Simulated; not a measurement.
# GeN (doublet): PBE, r2SCAN, PBE0, B3LYP, r2SCANh, wB97M-V, B2PLYP, RPA-PBE over vertical spin and charge gaps, cc-pVTZ, part 2 of 3

Gaussian basis; cc-pVTZ, all electrons in the functionals, frozen cores in the correlation of double hybrids and RPA. The steps go on from the part before.

## Step 12: PBE0, charge 1, singlet

File in.yaml:

```yaml
crystal:
  periodic: [false, false, false]
  atoms:
    - {symbol: Ge, position_ang: [0.000000, 0.000000, 0.000000]}
    - {symbol: N, position_ang: [0.000000, 0.000000, 1.738805]}
basis:
  gaussian: {orbitals: cc-pVTZ}
total_charge: 1
magnetization: {spin_polarized: true, initial_magnetization: 0}
hamiltonian: {xc: {name: PBE0}}
output: {forces: true, orbitals: {seedname: orbitals}}
```

Launch:

```console
$ dft run in.yaml --threads 1 --pin off --events-out ev --progress --plain --max-ram 2393MiB
```

Output, cut to the lines that bear on the results:

```text
Functional definition: PBE0
  name "PBE0"
  cite "Adamo & Barone, J. Chem. Phys. 110, 6158 (1999) doi:10.1063/1.478522"
  cite "Perdew, Burke & Ernzerhof, Phys. Rev. Lett. 77, 3865 (1996) doi:10.1103/PhysRevLett.77.3865"
  parent pbe
[...]
592 factors; their error is unknown
[...]
mean field -57987.39293415 eV, -2130.9973850635 hartree, gradient 8.2e-6 eV, S^2 1.016518; 12 other end points of the search recorded, 0 dependent functions left out
[...]
reference -57987.39295498 eV, -2130.9973858289 hartree; 19, 19 occupied and 54, 54 virtual orbitals, 592 factors
Total energy: -57987.39295498 eV, -2130.9973858289 hartree
Atom 0 at     0.000000     0.000000     0.000000 Å, force    -0.000000     0.000000    -2.238281 eV/Å
Atom 1 at     0.000000     0.000000     1.738805 Å, force     0.000000    -0.000000     2.238281 eV/Å
Dipole moment:    -0.036652    -0.123318    -0.323649 e Å
```

Wall time 38 s (1 thread of AMD EPYC 7R43, shared host).

From the report: ⟨S²⟩ of the determinant 1.017 (pure singlet: 0.00). The determinant is far from a pure spin state, so its energy mixes those of several spin states (harmless only where they are near-degenerate, as at dissociation).

From charge 0, doublet: +966.7 kJ/mol.

## Step 13: PBE0, charge 1, triplet

in.yaml, as its differences from that of step 12:

```diff
@@ -8,4 +8,4 @@
 total_charge: 1
-magnetization: {spin_polarized: true, initial_magnetization: 0}
+magnetization: {spin_polarized: true, initial_magnetization: 2}
 hamiltonian: {xc: {name: PBE0}}
-output: {forces: true, orbitals: {seedname: orbitals}}
+output: {orbitals: {seedname: orbitals}}
```

Same command.

Output, cut to the lines that bear on the results:

```text
Functional definition: PBE0
  name "PBE0"
  cite "Adamo & Barone, J. Chem. Phys. 110, 6158 (1999) doi:10.1063/1.478522"
  cite "Perdew, Burke & Ernzerhof, Phys. Rev. Lett. 77, 3865 (1996) doi:10.1103/PhysRevLett.77.3865"
  parent pbe
[...]
592 factors; their error is unknown
[...]
mean field -57987.85574166 eV, -2131.0143929256 hartree, gradient 6.3e-6 eV, S^2 2.019095; 4 other end points of the search recorded, 0 dependent functions left out
reference -57987.85576222 eV, -2131.0143936814 hartree; 20, 18 occupied and 53, 55 virtual orbitals, 592 factors
Total energy: -57987.85576222 eV, -2131.0143936814 hartree
```

Wall time 11 s (1 thread of AMD EPYC 7R43, shared host).

From the report: ⟨S²⟩ of the determinant 2.019 (pure triplet: 2.00).

From charge 0, doublet: +922.0 kJ/mol.

## Step 14: B3LYP, charge 0, doublet

File in.yaml:

```yaml
crystal:
  periodic: [false, false, false]
  atoms:
    - {symbol: Ge, position_ang: [0.000000, 0.000000, 0.000000]}
    - {symbol: N, position_ang: [0.000000, 0.000000, 1.738805]}
basis:
  gaussian: {orbitals: cc-pVTZ}
magnetization: {spin_polarized: true, initial_magnetization: 1}
hamiltonian: {xc: {name: B3LYP}}
```

Launched as before.

Output, cut to the lines that bear on the results:

```text
Functional definition: B3LYP
  name "B3LYP"
  cite "Stephens, Devlin, Chabalowski & Frisch, J. Phys. Chem. 98, 11623 (1994) doi:10.1021/j100096a001"
  cite "Becke, Phys. Rev. A 38, 3098 (1988) doi:10.1103/PhysRevA.38.3098"
  cite "Lee, Yang & Parr, Phys. Rev. B 37, 785 (1988) doi:10.1103/PhysRevB.37.785"
  cite "Vosko, Wilk & Nusair, Can. J. Phys. 58, 1200 (1980) doi:10.1139/p80-159"
[...]
589 factors; their error is unknown
[...]
mean field -58007.70690830 eV, -2131.7439098442 hartree, gradient 7.9e-6 eV, S^2 0.766397; 5 other end points of the search recorded, 0 dependent functions left out
reference -58007.70707311 eV, -2131.7439159008 hartree; 20, 19 occupied and 53, 54 virtual orbitals, 589 factors
Total energy: -58007.70707311 eV, -2131.7439159008 hartree
```

Wall time 14 s (1 thread of AMD EPYC 7R43, shared host).

From the report: ⟨S²⟩ of the determinant 0.766 (pure doublet: 0.75).

## Step 15: B3LYP, charge 0, quartet

in.yaml, as its differences from that of step 14:

```diff
@@ -7,3 +7,3 @@
   gaussian: {orbitals: cc-pVTZ}
-magnetization: {spin_polarized: true, initial_magnetization: 1}
+magnetization: {spin_polarized: true, initial_magnetization: 3}
 hamiltonian: {xc: {name: B3LYP}}
```

The command is unchanged.

Output, cut to the lines that bear on the results:

```text
Functional definition: B3LYP
  name "B3LYP"
  cite "Stephens, Devlin, Chabalowski & Frisch, J. Phys. Chem. 98, 11623 (1994) doi:10.1021/j100096a001"
  cite "Becke, Phys. Rev. A 38, 3098 (1988) doi:10.1103/PhysRevA.38.3098"
  cite "Lee, Yang & Parr, Phys. Rev. B 37, 785 (1988) doi:10.1103/PhysRevB.37.785"
  cite "Vosko, Wilk & Nusair, Can. J. Phys. 58, 1200 (1980) doi:10.1139/p80-159"
[...]
470 factors; integrals over basis functions are off by at most 1.3e-3 eV
[...]
mean field -58005.16524156 eV, -2131.6505053143 hartree, gradient 6.6e-6 eV, S^2 3.767251; 3 other end points of the search recorded, 0 dependent functions left out
reference -58005.16540823 eV, -2131.6505114393 hartree; 21, 18 occupied and 52, 55 virtual orbitals, 470 factors
Total energy: -58005.16540823 eV, -2131.6505114393 hartree
```

Run time: 6 s. Hardware: 1 thread of AMD EPYC 7R43, shared host.

From the report: ⟨S²⟩ of the determinant 3.767 (pure quartet: 3.75).

From charge 0, doublet: +245.2 kJ/mol.

## Step 16: B3LYP, charge 1, singlet

in.yaml, as its differences from that of step 15:

```diff
@@ -7,3 +7,4 @@
   gaussian: {orbitals: cc-pVTZ}
-magnetization: {spin_polarized: true, initial_magnetization: 3}
+total_charge: 1
+magnetization: {spin_polarized: true, initial_magnetization: 0}
 hamiltonian: {xc: {name: B3LYP}}
```

Same command.

Output, cut to the lines that bear on the results:

```text
Functional definition: B3LYP
  name "B3LYP"
  cite "Stephens, Devlin, Chabalowski & Frisch, J. Phys. Chem. 98, 11623 (1994) doi:10.1021/j100096a001"
  cite "Becke, Phys. Rev. A 38, 3098 (1988) doi:10.1103/PhysRevA.38.3098"
  cite "Lee, Yang & Parr, Phys. Rev. B 37, 785 (1988) doi:10.1103/PhysRevB.37.785"
  cite "Vosko, Wilk & Nusair, Can. J. Phys. 58, 1200 (1980) doi:10.1139/p80-159"
[...]
589 factors; their error is unknown
[...]
mean field -57997.60902745 eV, -2131.3728195673 hartree, gradient 8.9e-6 eV, S^2 1.010736; 16 other end points of the search recorded, 0 dependent functions left out
reference -57997.60919442 eV, -2131.3728257036 hartree; 19, 19 occupied and 54, 54 virtual orbitals, 589 factors
Total energy: -57997.60919442 eV, -2131.3728257036 hartree
```

Run time: 37 s. Hardware: 1 thread of AMD EPYC 7R43, shared host.

From the report: ⟨S²⟩ of the determinant 1.011 (pure singlet: 0.00). The determinant is far from a pure spin state, so its energy mixes those of several spin states (harmless only where they are near-degenerate, as at dissociation).

From charge 0, doublet: +974.3 kJ/mol.

## Step 17: B3LYP, charge 1, triplet

in.yaml, as its differences from that of step 16:

```diff
@@ -8,3 +8,3 @@
 total_charge: 1
-magnetization: {spin_polarized: true, initial_magnetization: 0}
+magnetization: {spin_polarized: true, initial_magnetization: 2}
 hamiltonian: {xc: {name: B3LYP}}
```

Launched as before.

Output, cut to the lines that bear on the results:

```text
Functional definition: B3LYP
  name "B3LYP"
  cite "Stephens, Devlin, Chabalowski & Frisch, J. Phys. Chem. 98, 11623 (1994) doi:10.1021/j100096a001"
  cite "Becke, Phys. Rev. A 38, 3098 (1988) doi:10.1103/PhysRevA.38.3098"
  cite "Lee, Yang & Parr, Phys. Rev. B 37, 785 (1988) doi:10.1103/PhysRevB.37.785"
  cite "Vosko, Wilk & Nusair, Can. J. Phys. 58, 1200 (1980) doi:10.1139/p80-159"
[...]
589 factors; their error is unknown
[...]
mean field -57998.02412553 eV, -2131.3880741404 hartree, gradient 2.0e-6 eV, S^2 2.021606; 4 other end points of the search recorded, 0 dependent functions left out
reference -57998.02429149 eV, -2131.3880802396 hartree; 20, 18 occupied and 53, 55 virtual orbitals, 589 factors
Total energy: -57998.02429149 eV, -2131.3880802396 hartree
```

Run time: 11 s. Hardware: 1 thread of AMD EPYC 7R43, shared host.

From the report: ⟨S²⟩ of the determinant 2.022 (pure triplet: 2.00).

From charge 0, doublet: +934.2 kJ/mol.

## Step 18: r2SCANh, charge 0, doublet

File in.yaml:

```yaml
crystal:
  periodic: [false, false, false]
  atoms:
    - {symbol: Ge, position_ang: [0.000000, 0.000000, 0.000000]}
    - {symbol: N, position_ang: [0.000000, 0.000000, 1.738805]}
basis:
  gaussian: {orbitals: cc-pVTZ}
magnetization: {spin_polarized: true, initial_magnetization: 1}
hamiltonian: {xc: {name: r2SCANh}}
```

Same command.

Output, cut to the lines that bear on the results:

```text
Functional definition: r2SCANh
  name "r2SCANh"
  cite "Bursch, Neugebauer, Ehlert & Grimme, J. Chem. Phys. 156, 134105 (2022) doi:10.1063/5.0086040"
  cite "Furness, Kaplan, Ning, Perdew & Sun, J. Phys. Chem. Lett. 11, 8208 (2020) doi:10.1021/acs.jpclett.0c02405"
  cite "Furness, Kaplan, Ning, Perdew & Sun, J. Phys. Chem. Lett. 11, 9248 (2020) doi:10.1021/acs.jpclett.0c03077"
  parent r2scan
[...]
572 factors; their error is unknown
[...]
mean field -58004.89713895 eV, -2131.6406527251 hartree, gradient 5.3e-6 eV, S^2 0.792609; 7 other end points of the search recorded, 0 dependent functions left out
reference -58004.89714806 eV, -2131.6406530600 hartree; 20, 19 occupied and 53, 54 virtual orbitals, 572 factors
Total energy: -58004.89714806 eV, -2131.6406530600 hartree
```

Run time: 35 s. Hardware: 1 thread of AMD EPYC 7R43, shared host.

From the report: ⟨S²⟩ of the determinant 0.793 (pure doublet: 0.75).

## Step 19: r2SCANh, charge 0, quartet

in.yaml, as its differences from that of step 18:

```diff
@@ -7,3 +7,3 @@
   gaussian: {orbitals: cc-pVTZ}
-magnetization: {spin_polarized: true, initial_magnetization: 1}
+magnetization: {spin_polarized: true, initial_magnetization: 3}
 hamiltonian: {xc: {name: r2SCANh}}
```

The command is unchanged.

Output, cut to the lines that bear on the results:

```text
Functional definition: r2SCANh
  name "r2SCANh"
  cite "Bursch, Neugebauer, Ehlert & Grimme, J. Chem. Phys. 156, 134105 (2022) doi:10.1063/5.0086040"
  cite "Furness, Kaplan, Ning, Perdew & Sun, J. Phys. Chem. Lett. 11, 8208 (2020) doi:10.1021/acs.jpclett.0c02405"
  cite "Furness, Kaplan, Ning, Perdew & Sun, J. Phys. Chem. Lett. 11, 9248 (2020) doi:10.1021/acs.jpclett.0c03077"
  parent r2scan
[...]
572 factors; their error is unknown
[...]
mean field -58002.56456104 eV, -2131.5549320679 hartree, gradient 2.2e-6 eV, S^2 3.786439; 9 other end points of the search recorded, 0 dependent functions left out
reference -58002.56457070 eV, -2131.5549324228 hartree; 21, 18 occupied and 52, 55 virtual orbitals, 572 factors
Total energy: -58002.56457070 eV, -2131.5549324228 hartree
```

Wall time 40 s (1 thread of AMD EPYC 7R43, shared host).

From the report: ⟨S²⟩ of the determinant 3.786 (pure quartet: 3.75).

From charge 0, doublet: +225.1 kJ/mol.

## Step 20: wB97M-V, charge 0, doublet

File in.yaml:

```yaml
crystal:
  periodic: [false, false, false]
  atoms:
    - {symbol: Ge, position_ang: [0.000000, 0.000000, 0.000000]}
    - {symbol: N, position_ang: [0.000000, 0.000000, 1.738805]}
basis:
  gaussian: {orbitals: cc-pVTZ}
magnetization: {spin_polarized: true, initial_magnetization: 1}
hamiltonian: {xc: {name: wB97M-V}}
output: {orbitals: {seedname: orbitals}}
```

Launched as before.

Output, cut to the lines that bear on the results:

```text
Functional definition: wB97M-V
  name "wB97M-V"
  cite "Mardirossian & Head-Gordon, J. Chem. Phys. 144, 214110 (2016) doi:10.1063/1.4952647"
  cite "Becke, J. Chem. Phys. 107, 8554 (1997) doi:10.1063/1.475007"
  cite "Vydrov & Van Voorhis, J. Chem. Phys. 133, 244103 (2010) doi:10.1063/1.3521275"
  # Of w^i u^j: cxij and so on, Table III.
[...]
  gx(w, u) = 1 - cx + cx01*u + cx10*w
[...]
      + integral(e_c_pw_mod_opposite_spin*gos(b97_w_opposite, b97_u_opposite)) + vv10(b, c)
582 factors; their error is unknown
98 factors; integrals over basis functions are off by at most 1.2e-4 eV
[...]
mean field -58002.91107522 eV, -2131.5676662292 hartree, gradient 7.5e-6 eV, S^2 0.772723; 3 other end points of the search recorded, 0 dependent functions left out
reference -58002.91110540 eV, -2131.5676673384 hartree; 20, 19 occupied and 53, 54 virtual orbitals, 582 factors
Total energy: -58002.91110540 eV, -2131.5676673384 hartree
```

Run time: 33 s. Hardware: 1 thread of AMD EPYC 7R43, shared host; peak memory 0.26 GiB.

From the report: ⟨S²⟩ of the determinant 0.773 (pure doublet: 0.75).

## Step 21: wB97M-V, charge 0, quartet

in.yaml, as its differences from that of step 20:

```diff
@@ -7,3 +7,3 @@
   gaussian: {orbitals: cc-pVTZ}
-magnetization: {spin_polarized: true, initial_magnetization: 1}
+magnetization: {spin_polarized: true, initial_magnetization: 3}
 hamiltonian: {xc: {name: wB97M-V}}
```

The command is unchanged.

Output, cut to the lines that bear on the results:

```text
Functional definition: wB97M-V
  name "wB97M-V"
  cite "Mardirossian & Head-Gordon, J. Chem. Phys. 144, 214110 (2016) doi:10.1063/1.4952647"
  cite "Becke, J. Chem. Phys. 107, 8554 (1997) doi:10.1063/1.475007"
  cite "Vydrov & Van Voorhis, J. Chem. Phys. 133, 244103 (2010) doi:10.1063/1.3521275"
  # Of w^i u^j: cxij and so on, Table III.
[...]
  gx(w, u) = 1 - cx + cx01*u + cx10*w
[...]
470 factors; integrals over basis functions are off by at most 1.3e-3 eV
98 factors; integrals over basis functions are off by at most 1.2e-4 eV
[...]
mean field -58000.32057194 eV, -2131.4724669895 hartree, gradient 3.3e-6 eV, S^2 3.782921; 6 other end points of the search recorded, 0 dependent functions left out
reference -58000.32060111 eV, -2131.4724680616 hartree; 21, 18 occupied and 52, 55 virtual orbitals, 470 factors
Total energy: -58000.32060111 eV, -2131.4724680616 hartree
```

It took 34 s on 1 thread of AMD EPYC 7R43, shared host.

From the report: ⟨S²⟩ of the determinant 3.783 (pure quartet: 3.75).

From charge 0, doublet: +249.9 kJ/mol.

## Step 22: wB97M-V, charge 1, triplet

in.yaml, as its differences from that of step 21:

```diff
@@ -7,3 +7,4 @@
   gaussian: {orbitals: cc-pVTZ}
-magnetization: {spin_polarized: true, initial_magnetization: 3}
+total_charge: 1
+magnetization: {spin_polarized: true, initial_magnetization: 2}
 hamiltonian: {xc: {name: wB97M-V}}
```

The command is unchanged.

Output, cut to the lines that bear on the results:

```text
Functional definition: wB97M-V
  name "wB97M-V"
  cite "Mardirossian & Head-Gordon, J. Chem. Phys. 144, 214110 (2016) doi:10.1063/1.4952647"
  cite "Becke, J. Chem. Phys. 107, 8554 (1997) doi:10.1063/1.475007"
  cite "Vydrov & Van Voorhis, J. Chem. Phys. 133, 244103 (2010) doi:10.1063/1.3521275"
  # Of w^i u^j: cxij and so on, Table III.
[...]
  gx(w, u) = 1 - cx + cx01*u + cx10*w
[...]
      + integral(e_c_pw_mod_opposite_spin*gos(b97_w_opposite, b97_u_opposite)) + vv10(b, c)
582 factors; their error is unknown
98 factors; integrals over basis functions are off by at most 1.2e-4 eV
[...]
mean field -57993.41169543 eV, -2131.2185704609 hartree, gradient 6.1e-6 eV, S^2 2.007496; 4 other end points of the search recorded, 0 dependent functions left out
reference -57993.41172651 eV, -2131.2185716028 hartree; 20, 18 occupied and 53, 55 virtual orbitals, 582 factors
Total energy: -57993.41172651 eV, -2131.2185716028 hartree
```

It took 30 s on 1 thread of AMD EPYC 7R43, shared host; peak memory 0.26 GiB.

From the report: ⟨S²⟩ of the determinant 2.007 (pure triplet: 2.00).

From charge 0, doublet: +916.6 kJ/mol.

(Continued in part 3 of 3.)
